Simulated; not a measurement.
# ScAl2: convergence and cost, part 2 of 2

The task, for ScAl2: see how the occupation rule and width moves the results.

DFT r2SCAN, scalar-relativistic, plane waves, PAW.

## (12) Occupation rule and width: cold 0.02 eV

Input file input.yaml:

```yaml
crystal:
  lattice:
    - [0.0, 3.7776526849, 3.7776526849]
    - [3.7776526849, 0.0, 3.7776526849]
    - [3.7776526849, 3.7776526849, 0.0]
  atoms:
    - { symbol: Sc, position: [0.5, 0.5, 0.5] }
    - { symbol: Sc, position: [0.75, 0.75, 0.75] }
    - { symbol: Al, position: [0.125, 0.125, 0.125] }
    - { symbol: Al, position: [0.625, 0.125, 0.125] }
    - { symbol: Al, position: [0.125, 0.625, 0.125] }
    - { symbol: Al, position: [0.125, 0.125, 0.625] }
basis:
  ecutwfc: 500
kpoints:
  mp_grid: { grid: [8, 8, 8] }
hamiltonian:
  xc: r2scan
scf:
  occupations: { method: cold, width: 0.02 }
output:
  forces: true
  stress: true
  eigenvalues: true
```

Command:

```
> dft run input.yaml --threads 1 --pin off --max-ram 2560MiB --backend cpu --events-out ev --progress --plain --runs-dir out
```

Standard output (excerpt; [...] marks lines left out):

```text
[...]
SCF converged after 6 iterations
Stability not checked: this state was not tested for a lower state beside it, because cold or Methfessel-Paxton smearing, or corrected tetrahedra, fill the levels in a way that the test cannot read (fill_not_monotonic; see scf.lower_state_search)
Free energy (F): -6446.037572 eV
[...]
E sigma→0 (E₀):  -6446.037251 eV
Entropy (-TS):   -0.000962 eV (-0.160 meV/atom)
Fermi energy:    9.088383 eV
[...]
--- Forces (eV/Å), atoms counted from 1 ---
  atom   1  Sc     0.00000000    -0.00000000     0.00000000
  atom   2  Sc     0.00000000    -0.00000000     0.00000000
  atom   3  Al    -0.00000000     0.00000000     0.00000000
  atom   4  Al    -0.00000000    -0.00000000    -0.00000000
  atom   5  Al    -0.00000000     0.00000000     0.00000000
  atom   6  Al    -0.00000000    -0.00000000    -0.00000000
[...]
--- Stress (GPa, compression-positive) ---
        0.002184      -0.000000       0.000000
        0.000000       0.002184       0.000000
        0.000000      -0.000000       0.002184
  P = ⅓ Tr σ = 0.0022 GPa (0.022 kbar)
--- Band table (eV; the first three rows and the last of 29) ---
  k-point 0: bands = ["-42.4485", "-42.4082", "-20.1404", "-20.1404", "-20.1404", "-20.0310", "-20.0310", "-20.0310", "-1.1859", "4.7897", "6.3086", "6.3086", "6.3086", "6.5821", "6.5821", "6.5821", "7.2532", "7.2532", "9.5061", "11.3071", "11.3071", "11.3071", "12.0941"]
[...]
```

It took 21 s on 1 thread of Intel Xeon at 2.50GHz (Skylake/Cascade Lake), shared host; peak memory 0.68 GiB.

Read-out: -1074.3395 eV/atom at zero smearing, pressure 0.00 GPa and no gap on the mesh.

## (13) Occupation rule and width set to cold 0.3 eV

Changes to input.yaml since step 12:

```diff
@@ -19,3 +19,3 @@
 scf:
-  occupations: { method: cold, width: 0.02 }
+  occupations: { method: cold, width: 0.3 }
 output:
```

Command:

```
> dft run input.yaml --threads 1 --pin off --max-ram 2560MiB --backend cpu --events-out ev --progress --plain --runs-dir out
```

Standard output (excerpt; [...] marks lines left out):

```text
Warning: RAYON_NUM_THREADS=1 ignored (pool sized by the plan → 1); use --threads N
[...]
[... 4 set-up lines as earlier in the session ...]
[...]
Crystal: 6 atoms, lattice volume = 107.819 Å³
Basis set: ecut = 500 eV, 2733 PW (Γ), exchange–correlation on 160×160×160 points (64 copies of the dense FFT grid, shifted against one another)
Bands: 23, of which v1, the nominal top of the filled ones, is band 17 counted from 1 (16 counted from 0)
[... 2 set-up lines as earlier in the session ...]
k-points: 29 of 512
[...]
Stability not checked: this state was not tested for a lower state beside it, because cold or Methfessel-Paxton smearing, or corrected tetrahedra, fill the levels in a way that the test cannot read (fill_not_monotonic; see scf.lower_state_search)
Free energy (F): -6446.043012 eV
[...]
E sigma→0 (E₀):  -6446.040672 eV
Entropy (-TS):   -0.007018 eV (-1.170 meV/atom)
Fermi energy:    9.101944 eV
[...]
--- Forces (eV/Å), atoms counted from 1 ---
  atom   1  Sc     0.00000000    -0.00000000    -0.00000000
  atom   2  Sc     0.00000000    -0.00000000    -0.00000000
  atom   3  Al    -0.00000000     0.00000000     0.00000000
  atom   4  Al    -0.00000000     0.00000000    -0.00000000
  atom   5  Al    -0.00000000    -0.00000000     0.00000000
  atom   6  Al    -0.00000000     0.00000000     0.00000000
[...]
--- Stress (GPa, compression-positive) ---
        0.036882       0.000000       0.000000
       -0.000000       0.036882      -0.000000
       -0.000000       0.000000       0.036882
  P = ⅓ Tr σ = 0.0369 GPa (0.369 kbar)
--- Band table (eV; the first three rows and the last of 29) ---
[... band rows left out ...]
[...]
```

It took 22 s on 1 thread of Intel Xeon at 2.50GHz (Skylake/Cascade Lake), shared host; peak memory 0.68 GiB.

This run gives -1074.3401 eV/atom at zero smearing, pressure 0.04 GPa and no gap on the mesh.

## (14) Occupation rule and width: tetrahedron

Changes to input.yaml since step 13:

```diff
@@ -19,3 +19,3 @@
 scf:
-  occupations: { method: cold, width: 0.3 }
+  occupations: { method: tetrahedron }
 output:
```

Command:

```
> dft run input.yaml --threads 1 --pin off --max-ram 2560MiB --backend cpu --events-out ev --progress --plain --runs-dir out
```

Standard output (excerpt; [...] marks lines left out):

```text
Warning: output.forces, output.stress, relax.cell or npt_langevin: where a Kohn–Sham band that disperses or a degenerate level is filled in part under the method tetrahedron, the forces or the stress that this run publishes need not agree with its energy (scf.occupations.method in the [...]
Warning: RAYON_NUM_THREADS=1 ignored (pool sized by the plan → 1); use --threads N
[...]
[... 4 set-up lines as earlier in the session ...]
[...]
Crystal: 6 atoms, lattice volume = 107.819 Å³
Basis set: ecut = 500 eV, 2733 PW (Γ), exchange–correlation on 160×160×160 points (64 copies of the dense FFT grid, shifted against one another)
Bands: 23, of which v1, the nominal top of the filled ones, is band 17 counted from 1 (16 counted from 0)
[... 2 set-up lines as earlier in the session ...]
[...]
SCF converged after 6 iterations
Stability not checked: this state was not tested for a lower state beside it, because cold or Methfessel-Paxton smearing, or corrected tetrahedra, fill the levels in a way that the test cannot read (fill_not_monotonic; see scf.lower_state_search)
Free energy (F): -6446.049858 eV
[...]
E sigma→0 (E₀):  -6446.049858 eV
Entropy (-TS):   0.000056 eV (0.009 meV/atom)
Fermi energy:    9.058626 eV
[...]
--- Forces (eV/Å), atoms counted from 1 ---
  atom   1  Sc     0.00000000    -0.00000000     0.00000000
  atom   2  Sc     0.00000000    -0.00000000     0.00000000
  atom   3  Al    -0.00000000     0.00000000     0.00000000
  atom   4  Al     0.00000000     0.00000000     0.00000000
  atom   5  Al    -0.00000000    -0.00000000     0.00000000
  atom   6  Al    -0.00000000    -0.00000000    -0.00000000
[...]
--- Stress (GPa, compression-positive) ---
        0.004726       0.000000      -0.000000
       -0.000000       0.004726       0.000000
       -0.000000      -0.000000       0.004726
  P = ⅓ Tr σ = 0.0047 GPa (0.047 kbar)
--- Band table (eV; the first three rows and the last of 29) ---
[... band rows left out ...]
[...]
```

It took 22 s on 1 thread of Intel Xeon at 2.50GHz (Skylake/Cascade Lake), shared host; peak memory 0.68 GiB.

Read-out: -1074.3416 eV/atom at zero smearing, pressure 0.00 GPa and no gap on the mesh. The log warns that forces and stress under tetrahedra may miss the energy's slope.

## (15) Summary: the occupation rule and width

ΔE: energy per atom at zero smearing, less that of the base run (8×8×8 mesh through Γ, Gaussian smearing of 0.1 eV). Pressure is positive in compression.

```csv
"rule, width (eV)",ΔE (meV/atom),"ΔF, free energy (meV/atom)",pressure (GPa),SCF cycles,CPU time
Gaussian 0.1,0.00,0.00,0.03,6,27 s
Gaussian 0.02,0.19,2.04,0.00,7,21 s
Fermi–Dirac 0.1,-1.44,-8.73,0.07,6,21 s
Fermi–Dirac 0.2,-3.36,-34.2,0.19,7,25 s
Fermi–Dirac 0.3,-2.71,-75.2,0.43,7,24 s
Fermi–Dirac 0.5,3.50,-211,1.33,6,23 s
Methfessel–Paxton 0.01,0.26,2.23,0.00,6,25 s
Methfessel–Paxton 0.05,0.11,2.09,0.00,7,23 s
Methfessel–Paxton 0.3,-1.10,0.12,0.04,6,21 s
cold 0.01,0.26,2.21,0.00,6,23 s
cold 0.02,0.21,2.13,0.00,6,21 s
cold 0.3,-0.36,1.23,0.04,6,22 s
tetrahedron,-1.89,0.09,0.00,6,22 s
```

The times were taken beside other jobs on the same host; read them as orders of magnitude.

## (16) Outcome

The summary covers parts 1 to 2.

| quantity | value |
| --- | --- |
| largest energy shift, occupation rule and width | 3.50 meV/atom at Fermi–Dirac 0.5 |

In words: Smearing shifts the free energy by as much as 211 meV/atom (Fermi–Dirac 0.5); extrapolating to zero width leaves 3.50 at most. For the widths that shift F most, the extrapolation takes out most of the shift. In a metal, forces and stress under tetrahedra need not match the slope of their energy.
